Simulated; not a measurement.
**Cd (Cadmium): properties at the relaxed cell**

Aim: for Cd (Cadmium), compare with the cell as listed and measure the bulk modulus from energies at several volumes.

Method: DFT PBE, scalar-relativistic, plane waves, PAW.

## 1. The structure to begin with

It takes space group P6_3/mmc (No. 194, hexagonal). The conventional cell has a = 3.015 Å, b = 3.015 Å, c = 5.828 Å, α = 90.00°, β = 90.00°, γ = 120.00°. Cd (site symmetry -6m2) is surrounded by 12 Cd at 3.01 to 3.39 Å.

As a file:

```
CELL_PARAMETERS angstrom
3.01485 0.00000 0.00000
-1.50743 2.61094 0.00000
0.00000 0.00000 5.82764
ATOMIC_POSITIONS crystal
Cd 0.33333 0.66667 0.25000
Cd 0.66667 0.33333 0.75000
```

It is the result of an earlier relaxation at this level (volume 22.94 Å³/atom; gap on the mesh: none (metal)).

## 2. Back to the database's cell

File input.yaml:

```yaml
crystal:
  lattice:
    - [2.97887, 0.0, 0.0]
    - [-1.489435, 2.5797770946, 0.0]
    - [0.0, 0.0, 5.61765]
  atoms:
    - { symbol: Cd, position: [0.3333333333, 0.6666666667, 0.25] }
    - { symbol: Cd, position: [0.6666666667, 0.3333333333, 0.75] }
basis:
  ecutwfc: 420
kpoints:
  mp_grid: { grid: [18, 18, 8] }
hamiltonian:
  xc: pbe
scf:
  occupations: { method: gaussian, width: 0.1 }
output:
  forces: true
  stress: true
  eigenvalues: true
  populations: true
```

On the command line:

```sh
> dft run input.yaml --threads 1 --pin off --max-ram 2560MiB --backend cpu --events-out ev --progress --plain --runs-dir out
```

The log of the run, shortened:

```text
Warning: RAYON_NUM_THREADS=1 ignored (pool sized by the plan → 1); use --threads N
[...]
Pseudopotentials: kind: paw
Pseudopotential: Cd, paw, valence charge 20, recommended cutoff 420 eV (normal), Cd.paw
Functional definition: PBE
[...]
Crystal: 2 atoms, lattice volume = 43.171 Å³
Basis set: ecut = 420 eV, 835 PW (Γ), exchange–correlation on 40×40×80 points (8 copies of the dense FFT grid, shifted against one another)
Bands: 24, of which v1, the nominal top of the filled ones, is band 20 counted from 1 (19 counted from 0)
Symmetry: 24 space group operations
Space group: P63/mmc (ITA 194), of the structure as read, at distance tolerance 3.5e-5 Å
k-points: 185 of 2592
[...]
SCF converged after 6 iterations
Free energy (F): -16508.887572 eV
[...]
E sigma→0 (E₀):  -16508.886169 eV
Entropy (-TS):   -0.002805 eV (-1.403 meV/atom)
Fermi energy:    14.818931 eV
[...]
--- Forces (eV/Å), atoms counted from 1 ---
  atom   1  Cd     0.00000000     0.00000000     0.00000000
  atom   2  Cd    -0.00000000    -0.00000000    -0.00000000
[...]
--- Stress (GPa, compression-positive) ---
        3.032532       0.000000       0.000000
        0.000000       3.032532       0.000000
        0.000000       0.000000       2.583445
  P = ⅓ Tr σ = 2.8828 GPa (28.828 kbar)
--- Band table (eV; the first three rows and the last of 185) ---
[... band rows left out ...]
[...]
--- Löwdin populations: 2 sites ---
  site symbol       q [e]
     0     Cd     19.4662
     1     Cd     19.4662
  spilling = 0.026690 (of n_electrons = 40.000000)
```

It took 9.3 s on 1 thread of an Arm CPU, shared host; peak memory 0.39 GiB.

Site by site:

| atom | Löwdin electrons |
| --- | --- |
| Cd1 | 19.47 |
| Cd2 | 19.47 |

The Löwdin counts miss 1.07 of the 40 electrons, which the atomic orbitals do not span, so they are no charges.

## 3. The cell scaled to 0.97 of its volume

input.yaml: that of step 2 with these lines changed.

```diff
@@ -2,5 +2,5 @@
   lattice:
-    - [2.97887, 0.0, 0.0]
-    - [-1.489435, 2.5797770946, 0.0]
-    - [0.0, 0.0, 5.61765]
+    - [2.9843957087, 0.0, 0.0]
+    - [-1.4921978543, 2.5845624986, 0.0]
+    - [0.0, 0.0, 5.7687673852]
   atoms:
@@ -20,2 +20,6 @@
   eigenvalues: true
-  populations: true
+relax:
+  adjacent_minimum: "off"
+  f_tol: 0.01
+  max_steps: 30
+  cell: { stress_tol: 0.1, fix: [volume] }
```

On the command line:

```sh
> dft run input.yaml --threads 1 --pin off --max-ram 2560MiB --backend cpu --events-out ev --progress --plain --runs-dir out
```

The log of the run:

```text
Warning: RAYON_NUM_THREADS=1 ignored (pool sized by the plan → 1); use --threads N
Engine: dft, aarch64-unknown-linux-gnu
[... 3 set-up lines as earlier in the session ...]
  parameter kappa = 0.804
  parameter beta = 0.06672455060314922
  exchange = pbe_x(kappa = kappa, mu = beta*pi^2/3)
  correlation = pbe_c(beta = beta)
Crystal: 2 atoms, lattice volume = 44.497 Å³
Basis set: ecut = 420 eV, 835 PW (Γ), exchange–correlation on 40×40×80 points (8 copies of the dense FFT grid, shifted against one another)
Bands: 24, of which v1, the nominal top of the filled ones, is band 20 counted from 1 (19 counted from 0)
[... 2 set-up lines as earlier in the session ...]
k-points: 185 of 2592
Non-local potential: Cd, projectors of the file, l = 0: 3, l = 1: 2, l = 2: 2, l = 3: 1
PAW form: soft (Blöchl's): semilocal exchange-correlation on the pseudo side does not see the compensation charge
PAW one-centre angular grid: Cd, 590 points (default); XC on 64 Gauss nodes
Initial density: superposition of atomic densities (neutral atoms: chi_scale 0, normalization atom), corrected by the library's trained network
Initial wavefunctions: pseudopotential atomic-orbital guess
Functional: x = pbe(κ = 0.804, μ = 0.2195149727645171), c = pbe(β = 0.06672455060314922)
SCF iter   1: F=—  HF=-16508.902850 eV  |F-HF|=—  |Δ(HF+E_count)|=         —  Δρ=8.82e-4  dr2=4.09e-4  ethr=1.77e-3  ⟨swp⟩=5.6  Hψ=16972  notcnv=0
preconditioner: auto → Kerker (q_TF=auto, 2.680 Å⁻¹)  [metal: Δε(μ)=0.012 eV  Ē_g=13.135 eV  σ=0.100 eV  W_gap=0.07  n_scr=22 (ndim 8)  ℏωp=27.3 eV  f_vac=0.000  D(μ)=0.46/eV (n_scr^D=2)]
SCF iter   2: F=—  HF=-16508.903371 eV  |F-HF|=—  |Δ(HF+E_count)|=   5.21e-4  Δρ=5.97e-4  dr2=2.06e-4  ethr=1.02e-6  ⟨swp⟩=2.1  Hψ=8099  notcnv=0
SCF iter   3: F=—  HF=-16508.903366 eV  |F-HF|=—  |Δ(HF+E_count)|=   4.52e-6  Δρ=1.10e-4  dr2=8.67e-6  ethr=5.16e-7  ⟨swp⟩=2.0  Hψ=4835  notcnv=0
SCF iter   4: F=—  HF=-16508.903369 eV  |F-HF|=—  |Δ(HF+E_count)|=   3.16e-6  Δρ=5.05e-5  dr2=6.36e-7  ethr=2.17e-8  ⟨swp⟩=2.0  Hψ=6656  notcnv=0
iter 5 did not close the SCF: its close was put off for the readings that it lacked (scf_convergence_deferred on its scf_iter line)
SCF iter   5: F=-16508.903369 eV  HF=-16508.903369 eV  |F-HF|=4.28e-8  |Δ(HF+E_count)|=   4.32e-8  Δρ=1.36e-5  dr2=4.95e-8  ethr=1.59e-9  ⟨swp⟩=2.0  Hψ=7760  notcnv=0
SCF iter   6: F=-16508.903369 eV  HF=-16508.903369 eV  |F-HF|=3.58e-9  |Δ(HF+E_count)|=   5.33e-8  Δρ=4.79e-6  dr2=6.90e-9  ethr=1.24e-10  ⟨swp⟩=2.2  Hψ=13428  notcnv=0
SCF 1 converged in 6 iterations: F = -16508.903369 eV  dr2 = 6.90e-9
relax step   1: F+E_penalty+E_count = -16508.90336941 eV  Δ(F+E_penalty+E_count) = +0.000e0 eV  max|allowed force component| = 8.789e-17 eV/Å  Δτ_max = 0.0000 Å  P = +1.466 GPa  Ω = 44.497 Å³  fix = [volume]  reactions: volume +1.466 GPa  (6 SCF iters, dr2 threshold 1.00e-7 eV, accepted)
Initial density: handed on by an earlier stage of this run
Initial wavefunctions: those handed on with the density
iter 1 solved again at ethr=1.07e-7 eV; its pass at ethr=3.10e-3 eV (dr2=4.29e-5 eV) is discarded
SCF iter   1: F=—  HF=-16508.903839 eV  |F-HF|=—  |Δ(HF+E_count)|=         —  Δρ=1.72e-4  dr2=1.57e-5  ethr=1.07e-7  ⟨swp⟩=2.1  Hψ=21243  notcnv=0
preconditioner: auto → Kerker (q_TF=auto, 2.680 Å⁻¹)  [metal: Δε(μ)=0.017 eV  Ē_g=13.130 eV  σ=0.100 eV  W_gap=0.09  n_scr=22 (ndim 8)  ℏωp=27.3 eV  f_vac=0.000  D(μ)=0.52/eV (n_scr^D=2)]
SCF iter   2: F=—  HF=-16508.903840 eV  |F-HF|=—  |Δ(HF+E_count)|=   1.01e-6  Δρ=1.09e-4  dr2=7.04e-6  ethr=3.93e-8  ⟨swp⟩=1.0  Hψ=4440  notcnv=0
SCF iter   3: F=—  HF=-16508.903839 eV  |F-HF|=—  |Δ(HF+E_count)|=   6.80e-7  Δρ=4.14e-5  dr2=9.30e-7  ethr=1.76e-8  ⟨swp⟩=1.0  Hψ=4444  notcnv=0
SCF iter   4: F=-16508.903839 eV  HF=-16508.903839 eV  |F-HF|=3.41e-8  |Δ(HF+E_count)|=   2.09e-7  Δρ=9.81e-6  dr2=5.74e-8  ethr=5.00e-10  ⟨swp⟩=2.8  Hψ=16004  notcnv=0
SCF 2 converged in 4 iterations: F = -16508.903839 eV  dr2 = 5.74e-8
relax step   2: F+E_penalty+E_count = -16508.90383915 eV  Δ(F+E_penalty+E_count) = -4.697e-4 eV  max|allowed force component| = 9.252e-17 eV/Å  Δτ_max = 0.0000 Å  P = +1.383 GPa  Ω = 44.497 Å³  energy of the carried Pulay correction = -1.751e-6 eV  fix = [volume]  reactions: volume +1.383 GPa  (4 SCF iters, dr2 threshold 2.00e-7 eV, accepted)
iter 1 solved again at ethr=6.74e-8 eV; its pass at ethr=3.10e-3 eV (dr2=2.69e-5 eV) is discarded
SCF iter   1: F=—  HF=-16508.904112 eV  |F-HF|=—  |Δ(HF+E_count)|=         —  Δρ=2.19e-4  dr2=2.53e-5  ethr=6.74e-8  ⟨swp⟩=2.7  Hψ=24282  notcnv=0
preconditioner: auto → Kerker (q_TF=auto, 2.680 Å⁻¹)  [metal: Δε(μ)=0.025 eV  Ē_g=13.122 eV  σ=0.100 eV  W_gap=0.14  n_scr=22 (ndim 8)  ℏωp=27.3 eV  f_vac=0.000  D(μ)=0.59/eV (n_scr^D=2)]
SCF iter   2: F=—  HF=-16508.904115 eV  |F-HF|=—  |Δ(HF+E_count)|=   2.70e-6  Δρ=1.41e-4  dr2=1.17e-5  ethr=6.32e-8  ⟨swp⟩=1.0  Hψ=4440  notcnv=0
SCF iter   3: F=—  HF=-16508.904114 eV  |F-HF|=—  |Δ(HF+E_count)|=   1.13e-6  Δρ=3.87e-5  dr2=1.04e-6  ethr=2.93e-8  ⟨swp⟩=1.0  Hψ=4443  notcnv=0
SCF iter   4: F=-16508.904113 eV  HF=-16508.904113 eV  |F-HF|=3.47e-8  |Δ(HF+E_count)|=   1.40e-7  Δρ=9.83e-6  dr2=5.53e-8  ethr=2.70e-10  ⟨swp⟩=2.5  Hψ=15759  notcnv=0
SCF 3 converged in 4 iterations: F = -16508.904113 eV  dr2 = 5.53e-8
relax step   3: F+E_penalty+E_count = -16508.90411344 eV  Δ(F+E_penalty+E_count) = -2.743e-4 eV  max|allowed force component| = 7.401e-17 eV/Å  Δτ_max = 0.0000 Å  P = +1.301 GPa  Ω = 44.497 Å³  energy of the carried Pulay correction = -3.914e-6 eV  fix = [volume]  reactions: volume +1.301 GPa  (4 SCF iters, dr2 threshold 1.08e-7 eV, accepted)
Basis set: ecut = 420 eV, 835 PW (Γ), exchange–correlation on 48×48×80 points (8 copies of the dense FFT grid, shifted against one another)
Initial wavefunctions: pseudopotential atomic-orbital guess (no wavefunctions were taken with the density)
iter 1 solved again at ethr=2.88e-9 eV; its pass at ethr=3.10e-3 eV (dr2=1.15e-6 eV) is discarded
SCF iter   1: F=—  HF=-16508.904104 eV  |F-HF|=—  |Δ(HF+E_count)|=         —  Δρ=2.23e-5  dr2=7.80e-8  ethr=2.88e-9  ⟨swp⟩=3.6  Hψ=29198  notcnv=0
preconditioner: auto → Kerker (q_TF=auto, 2.680 Å⁻¹)  [metal: Δε(μ)=0.025 eV  Ē_g=13.120 eV  σ=0.100 eV  W_gap=0.14  n_scr=22 (ndim 8)  ℏωp=27.3 eV  f_vac=0.000  D(μ)=0.59/eV (n_scr^D=2)]
SCF iter   2: F=—  HF=-16508.904111 eV  |F-HF|=—  |Δ(HF+E_count)|=   7.34e-6  Δρ=1.22e-5  dr2=2.51e-8  ethr=1.95e-10  ⟨swp⟩=2.1  Hψ=6603  notcnv=0
SCF iter   3: F=—  HF=-16508.904111 eV  |F-HF|=—  |Δ(HF+E_count)|=   1.92e-8  Δρ=1.50e-6  dr2=1.49e-9  ethr=6.26e-11  ⟨swp⟩=2.1  Hψ=6415  notcnv=0
SCF iter   4: F=—  HF=-16508.904111 eV  |F-HF|=—  |Δ(HF+E_count)|=  1.78e-10  Δρ=6.90e-7  dr2=1.95e-10  ethr=3.72e-12  ⟨swp⟩=2.4  Hψ=6382  notcnv=0
SCF iter   5: F=-16508.904111 eV  HF=-16508.904111 eV  |F-HF|=7.28e-12  |Δ(HF+E_count)|=  7.28e-12  Δρ=1.47e-7  dr2=6.77e-12  ethr=1.00e-12  ⟨swp⟩=4.0  Hψ=14772  notcnv=0
SCF 4 converged in 5 iterations: F = -16508.904111 eV  dr2 = 6.77e-12
relax step   4: F+E_penalty+E_count = -16508.90411108 eV  Δ(F+E_penalty+E_count) = +2.355e-6 eV  max|allowed force component| = 4.626e-17 eV/Å  Δτ_max = 0.0000 Å  P = +1.301 GPa  Ω = 44.497 Å³  fix = [volume]  reactions: volume +1.301 GPa  stress off target by 7.73e-2 GPa on what of the cell is left free  SCF on the basis re-selected at this cell (its energy is not comparable with the rows above)  (5 SCF iters)
basis re-selected at this cell: Δ(F+E_penalty+E_count) = +2.355e-6 eV, ΔP = -0.000 GPa vs the last step (what re-selecting the basis moved, of the pressure what is left beyond the Pulay correction that the steps carried, after the strain that the cell walked since its last selection, with what the two solves' SCF thresholds leave and, on support functions, any second-order correction that the steps lacked; it is no measure of the basis error at this ecutwfc). The dense FFT grid was sized anew with the basis: this SCF ran on 24×24×40 points, the steps before it on 20×20×40, so part of this shift can come from that change (see relax.cell in the input reference). This SCF's stress stands 7.73e-2 GPa from its target on what of the cell is left free (relax.cell.stress_tol is 1.00e-1 GPa) and its largest allowed force component is 4.63e-17 eV/Å (relax.f_tol is 1.00e-2 eV/Å): within both
SCF converged after 5 iterations
Free energy (F): -16508.904111 eV
Harris-Foulkes:  -16508.904111 eV  (|F-HF|=7.28e-12)
Internal energy: -16508.901149 eV  (E = F + TS)
E sigma→0 (E₀):  -16508.902630 eV
Entropy (-TS):   -0.002962 eV (-1.481 meV/atom)
Fermi energy:    14.222789 eV
--- Per-component energies (eV) ---
  E_band       = -809.333734
  E_kinetic    = 1009.478441
  E_local      = -5983.620978  (includes V_loc(G=0)·N_el)
  E_nonlocal   = 64.038318
  E_hartree    = 2810.760267
  E_xc         = -354.344721
  E_vxc        = -444.471773  (∫ρ·V_xc dr)
  E_paw        = -8163.930192  (= ΣΔE_a)
  E_vpaw       = -1076.278445  (= ΣTr[D̂ρ^β])
  E_aug_tail   = 0.000028  (compensation charges beyond the density's cutoff)
  E_ewald      = -5891.282313
  E_smearing   = -0.002962  (= −TS)
  E_closure    = 0.000000  (closes the sum)
  Σ components = -16508.904111   (vs F -16508.904111, Δ=0.00e0)
--- Forces (eV/Å), atoms counted from 1 ---
  atom   1  Cd     0.00000000     0.00000000     0.00000000
  atom   2  Cd     0.00000000    -0.00000000    -0.00000000
  max |Σ_I F_I| component: 3.70e-17 eV/Å
--- Stress (GPa, compression-positive) ---
        1.339540      -0.000000       0.000000
       -0.000000       1.339540       0.000000
        0.000000       0.000000       1.223619
  P = ⅓ Tr σ = 1.3009 GPa (13.009 kbar)
--- Band table (eV; the first three rows and the last of 185) ---
  k-point 0: bands = ["-88.9212", "-88.9203", "-49.9793", "-49.9637", "-49.9456", "-49.9456", "-49.9440", "-49.9440", "4.3650", "4.5979", "4.9538", "4.9538", "4.9986", "4.9986", "5.4657", "5.4657", "5.4911", "5.6880", "5.6880", "10.9822", "11.2046", "24.0339", "27.8754", "28.4373"]
  k-point 1: bands = ["-88.9211", "-88.9204", "-49.9788", "-49.9643", "-49.9456", "-49.9456", "-49.9440", "-49.9440", "4.3738", "4.5891", "4.9533", "4.9533", "4.9951", "4.9951", "5.4765", "5.4765", "5.5811", "5.6813", "5.6813", "9.8074", "12.5268", "23.1276", "27.8851", "28.7649"]
  k-point 2: bands = ["-88.9211", "-88.9205", "-49.9771", "-49.9660", "-49.9454", "-49.9454", "-49.9442", "-49.9442", "4.3988", "4.5638", "4.9531", "4.9531", "4.9859", "4.9859", "5.5057", "5.5057", "5.6617", "5.6617", "5.8509", "8.6834", "14.0912", "21.3712", "27.9098", "28.6529"]
  k-point 184: bands = ["-88.9166", "-88.9166", "-49.9797", "-49.9797", "-49.9788", "-49.9788", "-49.9649", "-49.9649", "4.8112", "4.8112", "4.9704", "4.9704", "5.1538", "5.1538", "5.2473", "5.2473", "5.6612", "5.6612", "15.2346", "15.2346", "15.6166", "15.6166", "15.9931", "15.9931"]
--- Relaxed structure (3 steps of the walk, 3 accepted, 1 SCFs on fresh bases) ---
  F+E_penalty+E_count = -16508.90411108 eV   max|allowed force component| = 4.626e-17 eV/Å   (the final SCF, on the basis selected at the relaxed cell)
  cell:  # Å, volume = 44.4966 Å³
    - [2.997596995643431, -2.8995113249032698e-11, 0.0]
    - [-1.498798497796605, 2.5959951485496204, 0.0]
    - [0.0, 0.0, 5.718068467405559]
  atoms:
    - { symbol: Cd, position: [0.33333333333333326, 0.6666666666666665, 0.25] }
    - { symbol: Cd, position: [0.6666666666666666, 0.33333333333333326, 0.75] }
```

Run time: 33 s. Hardware: 1 thread of an Arm CPU, shared host; peak memory 0.42 GiB.

Step by step:

```csv
step,E - E(step 1) (eV/cell),largest force component (eV/Å),pressure (GPa),volume (Å³)
1,0.0000,0.0000,1.47,44.50
2,-0.0005,0.0000,1.38,44.50
3,-0.0007,0.0000,1.30,44.50
4,-0.0007,0.0000,1.30,44.50
```

Step 1 is the start. Step 4 repeats the geometry before it on a plane-wave basis chosen anew for that cell, so its energy need not be comparable with the rows above.

|  | before | after | change |
| --- | --- | --- | --- |
| a (Å) | 2.984 | 2.998 | +0.4 % |
| b (Å) | 2.984 | 2.998 | +0.4 % |
| c (Å) | 5.769 | 5.718 | -0.9 % |
| volume (Å³/atom) | 22.25 | 22.25 | 0.0 % |
| shortest distance (Å) | 2.984 | 2.998 | +0.4 % |
| space group (0.01 Å) | P6_3/mmc | P6_3/mmc | same |

The run keeps the 24 symmetry operations of the start, so it could not have lowered the symmetry.

## 4. Point at V/V0 = 1.03

input.yaml: that of step 3 with these lines changed.

```diff
@@ -2,5 +2,5 @@
   lattice:
-    - [2.9843957087, 0.0, 0.0]
-    - [-1.4921978543, 2.5845624986, 0.0]
-    - [0.0, 0.0, 5.7687673852]
+    - [3.0447027792, 0.0, 0.0]
+    - [-1.5223513896, 2.6367899537, 0.0]
+    - [0.0, 0.0, 5.8853395477]
   atoms:
```

On the command line:

```sh
> dft run input.yaml --threads 1 --pin off --max-ram 2560MiB --backend cpu --events-out ev --progress --plain --runs-dir out
```

The log of the run, shortened:

```text
[...]
relax step   5: F+E_penalty+E_count = -16508.90445497 eV  Δ(F+E_penalty+E_count) = +1.405e-6 eV  max|allowed force component| = 2.174e-16 eV/Å  Δτ_max = 0.0000 Å  P = -1.105 GPa  Ω = 47.249 Å³  fix = [volume]  reactions: volume -1.105 GPa  stress off target by 8.01e-2 GPa on what of the [...]
SCF converged after 3 iterations
Free energy (F): -16508.904455 eV
[...]
E sigma→0 (E₀):  -16508.903092 eV
[...]
  cell:  # Å, volume = 47.2489 Å³
    - [3.0320865368208207, 2.1626860133437164e-33, 2.1626860133437168e-34]
    - [-1.5160432684104104, 2.625863967359612, 1.2965714703065266e-33]
    - [4.1804216853900135e-34, 3.13531626404251e-33, 5.934418190239738]
  atoms:
    - { symbol: Cd, position: [0.3333333333333333, 0.6666666666666666, 0.24999999999999997] }
    - { symbol: Cd, position: [0.6666666666666666, 0.3333333333333333, 0.75] }
```

Wall time 44 s (1 thread of an Arm CPU, shared host); peak memory 0.43 GiB.

## 5. Volume × 0.94

input.yaml: that of step 4 with these lines changed.

```diff
@@ -2,5 +2,5 @@
   lattice:
-    - [3.0447027792, 0.0, 0.0]
-    - [-1.5223513896, 2.6367899537, 0.0]
-    - [0.0, 0.0, 5.8853395477]
+    - [2.9663697561, 0.0, 0.0]
+    - [-1.483184878, 2.5689515658, 0.0]
+    - [0.0, 0.0, 5.6585009224]
   atoms:
@@ -20,2 +20,6 @@
   eigenvalues: true
+  write_density: true
+  write_potential: true
+  elf: true
+  volumetric_format: npy
 relax:
```

On the command line:

```sh
> dft run input.yaml --threads 1 --pin off --max-ram 2560MiB --backend cpu --events-out ev --progress --plain --runs-dir out
```

The log of the run, shortened:

```text
[...]
relax step   7: F+E_penalty+E_count = -16508.88828789 eV  Δ(F+E_penalty+E_count) = -2.310e-6 eV  max|allowed force component| = 8.327e-17 eV/Å  Δτ_max = 0.0000 Å  P = +2.653 GPa  Ω = 43.120 Å³  fix = [volume]  reactions: volume +2.653 GPa  stress off target by 1.37e-3 GPa on what of the [...]
SCF converged after 4 iterations
Free energy (F): -16508.888288 eV
[...]
E sigma→0 (E₀):  -16508.886979 eV
[...]
  F+E_penalty+E_count = -16508.88828789 eV   max|allowed force component| = 8.327e-17 eV/Å   (the final SCF, on the basis selected at the relaxed cell)
  cell:  # Å, volume = 43.1204 Å³
    - [3.0096717004640268, -2.928894885547374e-11, 0.0]
    - [-1.5048358502066486, 2.6064521496676014, 0.0]
    - [0.0, 0.0, 5.49684778388054]
  atoms:
    - { symbol: Cd, position: [0.33333333333333337, 0.6666666666666666, 0.24999999999999997] }
    - { symbol: Cd, position: [0.6666666666666666, 0.33333333333333337, 0.7499999999999998] }
```

Wall time 61 s (1 thread of an Arm CPU, shared host); peak memory 0.42 GiB.

Density in a lattice plane of the grid's cell (edges 3.01 and 5.50 Å, at 0.333 of the third edge), which holds Cd.

Ten even steps from '0' (0.10 e/Å³) to '9' (24.46 e/Å³):
```
00000000000000
00000000000000
00000001222100
00000002576410
00000013799620
00000002576410
00000001222100
00000000000000
00000000000000
00000000000000
00000000000000
00000000000000
00000000000000
00000000000000
00000000000000
00000000000000
00000000000000
00000000000000
00000000000000
00000000000000
```
Columns run along the first of these edges and rows up along the second, over one cell in 14 and 20 even steps from the bottom left corner. Atoms in the plane (fractional): Cd at (0.67, 0.75).

ELF in the same plane.

Values, 12 rows by 6 columns:
```
0.19 0.22 0.19 0.23 0.30 0.23
0.20 0.23 0.21 0.45 0.61 0.45
0.23 0.23 0.24 0.58 0.90 0.58
0.20 0.23 0.21 0.45 0.61 0.45
0.19 0.22 0.19 0.23 0.30 0.23
0.18 0.18 0.18 0.18 0.18 0.18
0.19 0.18 0.19 0.23 0.27 0.23
0.20 0.25 0.21 0.24 0.32 0.24
0.23 0.32 0.24 0.22 0.32 0.22
0.20 0.25 0.21 0.24 0.32 0.24
0.19 0.18 0.19 0.23 0.27 0.23
0.18 0.18 0.18 0.18 0.18 0.18
```
Columns run along the first of these edges and rows up along the second, over one cell in 6 and 12 even steps from the bottom left corner. Atoms in the plane (fractional): Cd at (0.67, 0.75).

Both are smooth fields of the valence electrons: close to the nuclei they are not physical.

(Continued in part 2 of 3.)
